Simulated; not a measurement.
# AlCu3: a response run at many settings

The task, for AlCu3: vary one setting at a time.

Program: an electronic-structure code. Level of theory: DFT PBEsol, scalar-relativistic, plane waves, PAW. These are calculated values, not measurements.

2 further runs of the same task are left out: 2 set aside as unsound or not needed.

**1. The structure to begin with**

The structure is cubic, space group Pm-3m (No. 221). Conventional cell: a = 3.632 Å, b = 3.632 Å, c = 3.632 Å, α = 90.00°, β = 90.00°, γ = 90.00°. Around Al (site symmetry m-3m) lie 12 Cu at 2.57 Å. Cu (site symmetry 4/mmm) has 4 Al at 2.57 Å and 8 Cu at 2.57 Å as nearest neighbours.

Coordinates:

```
Al Cu
1.0
     3.63242    0.00000    0.00000
     0.00000    3.63242    0.00000
     0.00000    0.00000    3.63242
Al Cu
1 3
Direct
  0.00000 0.00000 0.00000
  0.50000 0.50000 0.00000
  0.50000 0.00000 0.50000
  0.00000 0.50000 0.50000
```

It goes back to an entry of the Materials Project, which need not be the stable form.

This cell was relaxed beforehand with the same method: volume 11.98 Å³/atom, gap on the mesh none (metal).

**2. The reference run: elastic constants**

Input file input.yaml:

```yaml
crystal:
  lattice:
    - [3.6324203633, 0.0, 0.0]
    - [0.0, 3.6324203633, 0.0]
    - [0.0, 0.0, 3.6324203633]
  atoms:
    - { symbol: Al, position: [0.0, 0.0, 0.0] }
    - { symbol: Cu, position: [0.5, 0.5, 0.0] }
    - { symbol: Cu, position: [0.5, 0.0, 0.5] }
    - { symbol: Cu, position: [0.0, 0.5, 0.5] }
basis:
  ecutwfc: 420
kpoints:
  mp_grid: { grid: [12, 12, 12] }
hamiltonian:
  xc: pbesol
scf:
  occupations: { method: fermi_dirac, width: 0.15 }
output:
  forces: true
  stress: true
  eigenvalues: true
elastic:
  mode: relaxed_ion
  stencil: two_point
```

The run is started by

```bash
> dft run input.yaml --threads 1 --pin off --max-ram 3072MiB --backend cpu --events-out ev --progress --plain --runs-dir out
```

What it wrote, cut to the lines that bear on the results:

```text
Warning: RAYON_NUM_THREADS=1 ignored (pool sized by the plan → 1); use --threads N
band count auto-derived: 38 (N_el = 60.0; filled up to band 30; 36 by the electrons, moments and atoms)
[...]
Pseudopotentials: kind: paw
Pseudopotential: Al, paw, valence charge 3, recommended cutoff 420 eV (normal), Al.paw
Pseudopotential: Cu, paw, valence charge 19, recommended cutoff 420 eV (normal), Cu.paw
Functional definition: PBEsol
[...]
Crystal: 4 atoms, lattice volume = 47.928 Å³
Basis set: ecut = 420 eV, 925 PW (Γ), exchange–correlation on 50×50×50 points (8 copies of the dense FFT grid, shifted against one another)
Bands: 38, of which v1, the nominal top of the filled ones, is band 30 counted from 1 (29 counted from 0)
Symmetry: 48 space group operations
Space group: Pm-3m (ITA 221), of the structure as read, at distance tolerance 3.6e-5 Å
k-points: 84 of 1728
[...]
SCF iter   1: F=—  HF=-20291.687593 eV  |F-HF|=—  |Δ(HF+E_count)|=         —  Δρ=1.40e-2  dr2=4.68e-2  ethr=1.77e-3  ⟨swp⟩=5.6  Hψ=12144  notcnv=0  defer=22
[...]
SCF iter  10: F=-20291.676063 eV  HF=-20291.676063 eV  |F-HF|=1.82e-11  |Δ(HF+E_count)|=  7.28e-12  Δρ=9.93e-10  dr2=3.29e-16  ethr=1.00e-12  ⟨swp⟩=3.1  Hψ=28262  notcnv=0
[...]
SCF converged after 11 iterations
Free energy (F): -20291.676118 eV
[...]
E sigma→0 (E₀):  -20291.632866 eV
Entropy (-TS):   -0.086503 eV (-21.626 meV/atom)
Fermi energy:    15.411733 eV
[...]
--- Forces (eV/Å), atoms counted from 1 ---
[...]
       137.568    180.988    137.568     -0.000     -0.000     -0.000
       137.568    137.568    180.988     -0.000     -0.000     -0.000
         0.000     -0.000     -0.000     98.539     -0.000      0.000
         0.000      0.000     -0.000      0.000     98.539      0.000
         0.000     -0.000     -0.000      0.000      0.000     98.539
  reference stress σ⁰ (GPa):      0.000      0.000      0.000     -0.000     -0.000     -0.000
  C* (energy form; C + prestress term) asymmetry max|C*_kj − C*_jk| = 4.632e-17 GPa — a small one proves nothing (zero by symmetry where the batch's group is 432, −43m or m−3m); a large one is finite-difference/SCF noise where every solve meets its electron count
  moduli (Voigt/Reuss/Hill, GPa): K = 152.04/152.04/152.04   G = 67.81/40.79/54.30   E = 145.57   ν = 0.340
  mechanically stable: yes (min eigenvalue of sym C = 43.42 GPa)
  strain η (Voigt 11):  stress-route row diagonal C_11 = 180.99 GPa, energy-path curvature d²(F+E_count+ΔE)/dδ²/Ω₀ = 180.54 GPa
         δ    σ_11 (GPa)             F (eV)   n_scf  n_hpsi   n_pw
    -2.000e-3      -0.3631      -20291.6760116      11  151941    952   relax 0 steps, max|allowed force component| 2.22e-28 eV/Å
     2.000e-3       0.3609      -20291.6760120       7  101546    968   relax 0 steps, max|allowed force component| 4.77e-28 eV/Å
  strain η (Voigt 23):  stress-route row diagonal C_44 = 98.54 GPa, energy-path curvature d²(F+E_count+ΔE)/dδ²/Ω₀ = 98.61 GPa
         δ    σ_23 (GPa)             F (eV)   n_scf  n_hpsi   n_pw
    -2.000e-3      -0.1971      -20291.6760635       8  191952    968   relax 0 steps, max|allowed force component| 1.91e-29 eV/Å
     2.000e-3       0.1971      -20291.6760635      10  209769    968   relax 0 steps, max|allowed force component| 1.95e-29 eV/Å
```

Run time: 3.5 min. Hardware: 1 thread of Arm Neoverse N1, shared host; peak memory 0.67 GiB.

What follows for a polycrystal (Hill averages; density 7.540 g/cm³):

| quantity | value |
| --- | --- |
| bulk modulus B | 152.0 GPa |
| shear modulus G | 54.3 GPa |
| B/G | 2.80 |
| universal anisotropy index | 3.31 |
| sound speeds v_l, v_t | 5456, 2684 m/s |
| Debye temperature Θ | 392 K |

Young's modulus by Cartesian direction:

| direction | E (GPa) |
| --- | --- |
| (1, 0, 0) | 62 |
| (0, 1, 0) | 62 |
| (0, 0, 1) | 62 |
| (1, 1, 0) | 141 |
| (1, 0, 1) | 141 |
| (0, 1, 1) | 141 |
| (1, 1, 1) | 243 |

**3. Trial: cutoff 350 eV**

input.yaml: that of step 2 with these lines changed.

```diff
@@ -11,3 +11,3 @@
 basis:
-  ecutwfc: 420
+  ecutwfc: 350
 kpoints:
```

The run is started by

```bash
> dft run input.yaml --threads 1 --pin off --max-ram 3072MiB --backend cpu --events-out ev --progress --plain --runs-dir out
```

What it wrote, cut to the lines that bear on the results:

```text
[...]
SCF converged after 11 iterations
Free energy (F): -20291.623532 eV
[...]
E sigma→0 (E₀):  -20291.580337 eV
Entropy (-TS):   -0.086389 eV (-21.597 meV/atom)
Fermi energy:    15.406147 eV
[...]
--- Forces (eV/Å), atoms counted from 1 ---
  atom   1  Al    -0.00000000     0.00000000     0.00000000
  atom   2  Cu     0.00000000     0.00000000     0.00000000
  atom   3  Cu     0.00000000    -0.00000000    -0.00000000
  atom   4  Cu     0.00000000    -0.00000000    -0.00000000
[...]
--- Stress (GPa, compression-positive) ---
        0.126982       0.000000       0.000000
       -0.000000       0.126982       0.000000
        0.000000       0.000000       0.126982
  P = ⅓ Tr σ = 0.1270 GPa (1.270 kbar)
--- Band table (eV; the first three rows and the last of 84) ---
[...]
--- Elastic constants: 2 strain directions × 2 members + reference (group order 48) ---
[...]
  moduli (Voigt/Reuss/Hill, GPa): K = 151.58/151.58/151.58   G = 67.56/39.35/53.45   E = 143.49   ν = 0.342
  mechanically stable: yes (min eigenvalue of sym C = 41.36 GPa)
  strain η (Voigt 11):  stress-route row diagonal C_11 = 179.16 GPa, energy-path curvature d²(F+E_count+ΔE)/dδ²/Ω₀ = 217.48 GPa
         δ    σ_11 (GPa)             F (eV)   n_scf  n_hpsi   n_pw
    -2.000e-3      -0.4876      -20291.6230999      11  150351    739   relax 0 steps, max|allowed force component| 8.60e-29 eV/Å
     2.000e-3       0.2290      -20291.6232833       9  125260    739   relax 0 steps, max|allowed force component| 4.75e-28 eV/Å
  strain η (Voigt 23):  stress-route row diagonal C_44 = 98.81 GPa, energy-path curvature d²(F+E_count+ΔE)/dδ²/Ω₀ = 117.63 GPa
         δ    σ_23 (GPa)             F (eV)   n_scf  n_hpsi   n_pw
    -2.000e-3      -0.1976      -20291.6231175       9  196036    739   relax 0 steps, max|allowed force component| 7.59e-29 eV/Å
     2.000e-3       0.1976      -20291.6231175       9  213293    739   relax 0 steps, max|allowed force component| 1.30e-29 eV/Å
```

It took 2.5 min on 1 thread of Arm Neoverse N1, shared host; peak memory 0.59 GiB.

**4. The same with SCF threshold 0.01 eV**

input.yaml: that of step 3 with these lines changed.

```diff
@@ -11,3 +11,3 @@
 basis:
-  ecutwfc: 350
+  ecutwfc: 420
 kpoints:
@@ -18,2 +18,4 @@
   occupations: { method: fermi_dirac, width: 0.15 }
+  max_iter: 80
+  convergence: { dr2_threshold: 0.01 }
 output:
```

The run is started by

```bash
> dft run input.yaml --threads 1 --pin off --max-ram 3072MiB --backend cpu --events-out ev --progress --plain --runs-dir out
```

What it wrote, cut to the lines that bear on the results:

```text
[...]
SCF converged after 6 iterations
Free energy (F): -20291.676118 eV
[...]
E sigma→0 (E₀):  -20291.632867 eV
Entropy (-TS):   -0.086501 eV (-21.625 meV/atom)
Fermi energy:    15.411657 eV
[...]
--- Forces (eV/Å), atoms counted from 1 ---
  atom   1  Al     0.00000000    -0.00000000     0.00000000
  atom   2  Cu    -0.00000000     0.00000000    -0.00000000
  atom   3  Cu    -0.00000000    -0.00000000    -0.00000000
  atom   4  Cu     0.00000000    -0.00000000     0.00000000
[...]
--- Stress (GPa, compression-positive) ---
        0.001096       0.000000       0.000000
        0.000000       0.001096       0.000000
        0.000000       0.000000       0.001096
  P = ⅓ Tr σ = 0.0011 GPa (0.011 kbar)
--- Band table (eV; the first three rows and the last of 84) ---
[...]
--- Elastic constants: 2 strain directions × 2 members + reference (group order 48) ---
[...]
  moduli (Voigt/Reuss/Hill, GPa): K = 150.97/150.97/150.97   G = 67.46/40.71/54.08   E = 144.95   ν = 0.340
  mechanically stable: yes (min eigenvalue of sym C = 43.38 GPa)
  strain η (Voigt 11):  stress-route row diagonal C_11 = 179.88 GPa, energy-path curvature d²(F+E_count+ΔE)/dδ²/Ω₀ = 181.07 GPa
         δ    σ_11 (GPa)             F (eV)   n_scf  n_hpsi   n_pw
    -2.000e-3      -0.3600      -20291.6760113       4  124029    952   relax 0 steps, max|allowed force component| 1.27e-28 eV/Å
     2.000e-3       0.3595      -20291.6760115       3   82535    968   relax 0 steps, max|allowed force component| 4.03e-28 eV/Å
  strain η (Voigt 23):  stress-route row diagonal C_44 = 97.98 GPa, energy-path curvature d²(F+E_count+ΔE)/dδ²/Ω₀ = 98.51 GPa
         δ    σ_23 (GPa)             F (eV)   n_scf  n_hpsi   n_pw
    -2.000e-3      -0.1957      -20291.6760634       2  101998    968   relax 0 steps, max|allowed force component| 3.79e-29 eV/Å
     2.000e-3       0.1963      -20291.6760634       2   85393    968   relax 0 steps, max|allowed force component| 2.52e-29 eV/Å
```

Wall time 2.2 min (1 thread of Arm Neoverse N1, shared host); peak memory 0.67 GiB.

**5. The same with occupations fermi-dirac, width 0.05 eV**

input.yaml: that of step 4 with these lines changed.

```diff
@@ -17,5 +17,3 @@
 scf:
-  occupations: { method: fermi_dirac, width: 0.15 }
-  max_iter: 80
-  convergence: { dr2_threshold: 0.01 }
+  occupations: { method: fermi_dirac, width: 0.05 }
 output:
```

The run is started by

```bash
> dft run input.yaml --threads 1 --pin off --max-ram 3072MiB --backend cpu --events-out ev --progress --plain --runs-dir out
```

What it wrote, cut to the lines that bear on the results:

```text
Warning: RAYON_NUM_THREADS=1 ignored (pool sized by the plan → 1); use --threads N
[...]
[... 4 set-up lines as earlier in the session ...]
[...]
Crystal: 4 atoms, lattice volume = 47.928 Å³
Basis set: ecut = 420 eV, 925 PW (Γ), exchange–correlation on 50×50×50 points (8 copies of the dense FFT grid, shifted against one another)
Bands: 36, of which v1, the nominal top of the filled ones, is band 30 counted from 1 (29 counted from 0)
[... 2 set-up lines as earlier in the session ...]
k-points: 84 of 1728
[...]
SCF iter   1: F=—  HF=-20291.649522 eV  |F-HF|=—  |Δ(HF+E_count)|=         —  Δρ=1.34e-2  dr2=4.27e-2  ethr=1.77e-3  ⟨swp⟩=5.7  Hψ=10875  notcnv=0  defer=35
[...]
  moduli (Voigt/Reuss/Hill, GPa): K = 152.16/152.16/152.16   G = 68.24/26.36/47.30   E = 128.57   ν = 0.359
  mechanically stable: yes (min eigenvalue of sym C = 24.81 GPa)
  strain η (Voigt 11):  stress-route row diagonal C_11 = 168.70 GPa, energy-path curvature d²(F+E_count+ΔE)/dδ²/Ω₀ = 168.32 GPa
         δ    σ_11 (GPa)             F (eV)   n_scf  n_hpsi   n_pw
    -2.000e-3      -0.2706      -20291.6388104      11  149570    952   relax 0 steps, max|allowed force component| 1.51e-28 eV/Å
     2.000e-3       0.4042      -20291.6387300       9  128272    968   relax 0 steps, max|allowed force component| 4.69e-28 eV/Å
  strain η (Voigt 23):  stress-route row diagonal C_44 = 105.46 GPa, energy-path curvature d²(F+E_count+ΔE)/dδ²/Ω₀ = 105.49 GPa
         δ    σ_23 (GPa)             F (eV)   n_scf  n_hpsi   n_pw
    -2.000e-3      -0.2109      -20291.6388105       9  220571    968   relax 0 steps, max|allowed force component| 9.27e-30 eV/Å
     2.000e-3       0.2109      -20291.6388105       9  184216    968   relax 0 steps, max|allowed force component| 1.26e-29 eV/Å
```

Run time: 3.5 min. Hardware: 1 thread of Arm Neoverse N1, shared host; peak memory 0.65 GiB.

**6. Changed: at most 2 SCF cycles**

input.yaml: that of step 5 with these lines changed.

```diff
@@ -17,3 +17,4 @@
 scf:
-  occupations: { method: fermi_dirac, width: 0.05 }
+  occupations: { method: fermi_dirac, width: 0.15 }
+  max_iter: 2
 output:
```

The run is started by

```bash
> dft run input.yaml --threads 1 --pin off --max-ram 3072MiB --backend cpu --events-out ev --progress --plain --runs-dir out
```

What it wrote:

```text
Warning: RAYON_NUM_THREADS=1 ignored (pool sized by the plan → 1); use --threads N
band count auto-derived: 38 (N_el = 60.0; filled up to band 30; 36 by the electrons, moments and atoms)
Engine: dft, aarch64-unknown-linux-gnu
[... 4 set-up lines as earlier in the session ...]
  exchange = pbesol_x
  correlation = pbesol_c
Crystal: 4 atoms, lattice volume = 47.928 Å³
Basis set: ecut = 420 eV, 925 PW (Γ), exchange–correlation on 50×50×50 points (8 copies of the dense FFT grid, shifted against one another)
Bands: 38, of which v1, the nominal top of the filled ones, is band 30 counted from 1 (29 counted from 0)
[... 2 set-up lines as earlier in the session ...]
k-points: 84 of 1728
Non-local potential: Al, projectors of the file, l = 0: 2, l = 1: 2, l = 2: 1
Non-local potential: Cu, projectors of the file, l = 0: 3, l = 1: 2, l = 2: 3, l = 3: 1
PAW form: soft (Blöchl's): semilocal exchange-correlation on the pseudo side does not see the compensation charge
PAW frozen core: Al, regenerated for the run's functional, and the local potential with it (the file was generated under x = pbe(κ = 0.804, μ = 0.2195149727645171), c = pbe(β = 0.06672455060314922))
PAW frozen core: Cu, regenerated for the run's functional, and the local potential with it (the file was generated under x = pbe(κ = 0.804, μ = 0.2195149727645171), c = pbe(β = 0.06672455060314922))
PAW one-centre angular grid: Al, 110 points (default); XC on 64 Gauss nodes
PAW one-centre angular grid: Cu, 590 points (default); XC on 64 Gauss nodes
Initial density: superposition of atomic densities (neutral atoms: chi_scale 0, normalization atom), corrected by the library's trained network
Initial wavefunctions: pseudopotential atomic-orbital guess
Functional: x = pbesol(κ = 0.804, μ = 0.12345679012345678), c = pbesol(β = 0.046)
SCF iter   1: F=—  HF=-20291.687577 eV  |F-HF|=—  |Δ(HF+E_count)|=         —  Δρ=1.41e-2  dr2=4.74e-2  ethr=1.77e-3  ⟨swp⟩=4.8  Hψ=31434  notcnv=0
preconditioner: auto → Kerker (q_TF=auto, 2.832 Å⁻¹)  [metal: Δε(μ)=0.036 eV  Ē_g=10.326 eV  σ=0.150 eV  W_gap=0.06  n_scr=18 (ndim 8)  ℏωp=32.2 eV  f_vac=0.000  D(μ)=1.17/eV (n_scr^D=6)]
SCF iter   2: F=—  HF=-20291.676673 eV  |F-HF|=—  |Δ(HF+E_count)|=   1.09e-2  Δρ=1.06e-3  dr2=2.66e-4  ethr=7.91e-5  ⟨swp⟩=3.7  Hψ=18836  notcnv=0
Error: did not converge after 2 iterations: onsite_residual = 1.82e-3 (threshold 1.00e-13), under the density mixer `msr1`, which `scf.mixing.algorithm: auto` chose by the deck's other keys (type `scf.mixing.algorithm: msr1` to keep it); raise `scf.max_iter`, which need not help a stalled SCF, or adjust the mixing (`scf.mixing`) or, under a smearing, its width (`scf.occupations.width`, in either direction: another width is another result); this SCF holds its density and magnetisation to the symmetry operations that it keeps, and cannot end on a state that breaks one of them: if the state sought breaks one, re-run with `crystal.symmetry.detect: false`, without `crystal.symmetry.time_reversal: true`, on a non-collinear deck whose state breaks time reversal, with `crystal.symmetry.time_reversal: false` beside it (there exact exchange or a DFT+U term alone can polarise the run; a magnetic state wants starting moments), where the deck allows it (that run may end on another state, and need not converge either); this run sums exchange and correlation on more points than the dense box has (`basis.xc_grid`), where a deck that converges on the dense box may not converge: try another level (where the key is left out runs that use forces, runs that use the stress, dielectric runs by a finite field, finite-displacement phonons, runs of phonons.displacement_patterns under a GGA or a meta-GGA, phonons by method: dfpt, dielectric runs by the response, runs on support functions, runs on PAW files under a meta-GGA or a hybrid on one, runs at kind: all_electron or under a hybrid on a GGA, runs under a text's formulas of a gradient, and runs on PAW files that evaluate rPW86 or Becke's exchange or LYP's correlation can take a finer level, which can go by the root key accuracy; a number is taken as typed), or, where it is served, `1`, the dense box, on which forces and the stress change with where the atoms sit on the grid; a lower level also moves a field's Born charges, by the response (dielectric, § Limitations, in the input reference) or by a finite field; under a meta-GGA, try another mixer (`scf.mixing.algorithm: anderson` or `broyden`); mind that the stability of the state on which such a run converges can go unchecked at the default of `scf.lower_state_search`; see `basis.xc_grid`, Limitations; the deck sets no `scf.convergence.dr2_threshold`, so that threshold comes from the default of an `elastic:` run, which is tighter than a plain SCF's — the other mixer that `auto` picks from is left to try (`scf.mixing.algorithm: broyden`); it can need more iterations, either can converge an SCF that the other leaves open, and the two can end on different states; the input reference at `scf.mixing.algorithm` says more, and from which start to try it
```

It took 14 s on 1 thread of Arm Neoverse N1, shared host; peak memory 0.36 GiB.

The run did not reach its result, so its numbers are not used.

**7. Trial: k mesh shifted by half a step**

input.yaml: that of step 6 with these lines changed.

```diff
@@ -13,3 +13,3 @@
 kpoints:
-  mp_grid: { grid: [12, 12, 12] }
+  mp_grid: { grid: [12, 12, 12], shift: [0.5, 0.5, 0.5] }
 hamiltonian:
@@ -18,3 +18,2 @@
   occupations: { method: fermi_dirac, width: 0.15 }
-  max_iter: 2
 output:
```

The run is started by

```bash
> dft run input.yaml --threads 1 --pin off --max-ram 3072MiB --backend cpu --events-out ev --progress --plain --runs-dir out
```

What it wrote, cut to the lines that bear on the results:

```text
Warning: RAYON_NUM_THREADS=1 ignored (pool sized by the plan → 1); use --threads N
band count auto-derived: 38 (N_el = 60.0; filled up to band 30; 36 by the electrons, moments and atoms)
[...]
[... 4 set-up lines as earlier in the session ...]
[...]
Crystal: 4 atoms, lattice volume = 47.928 Å³
Basis set: ecut = 420 eV, 925 PW (Γ), exchange–correlation on 50×50×50 points (8 copies of the dense FFT grid, shifted against one another)
Bands: 38, of which v1, the nominal top of the filled ones, is band 30 counted from 1 (29 counted from 0)
[... 2 set-up lines as earlier in the session ...]
k-points: 56 of 1728
[...]
  moduli (Voigt/Reuss/Hill, GPa): K = 152.09/152.09/152.09   G = 67.35/39.61/53.48   E = 143.61   ν = 0.343
  mechanically stable: yes (min eigenvalue of sym C = 41.79 GPa)
  strain η (Voigt 11):  stress-route row diagonal C_11 = 179.95 GPa, energy-path curvature d²(F+E_count+ΔE)/dδ²/Ω₀ = 179.22 GPa
         δ    σ_11 (GPa)             F (eV)   n_scf  n_hpsi   n_pw
    -2.000e-3      -0.3795      -20291.6760102      11   97915    948   relax 0 steps, max|allowed force component| 1.79e-28 eV/Å
     2.000e-3       0.3403      -20291.6760308       8   81174    951   relax 0 steps, max|allowed force component| 4.76e-28 eV/Å
  strain η (Voigt 23):  stress-route row diagonal C_44 = 98.33 GPa, energy-path curvature d²(F+E_count+ΔE)/dδ²/Ω₀ = 98.27 GPa
         δ    σ_23 (GPa)             F (eV)   n_scf  n_hpsi   n_pw
    -2.000e-3      -0.1967      -20291.6760686       8  160213    950   relax 0 steps, max|allowed force component| 1.87e-29 eV/Å
     2.000e-3       0.1967      -20291.6760686       9  156570    950   relax 0 steps, max|allowed force component| 9.56e-30 eV/Å
```

Run time: 2.6 min. Hardware: 1 thread of Arm Neoverse N1, shared host; peak memory 0.6 GiB.

[end of part 1 of 2]
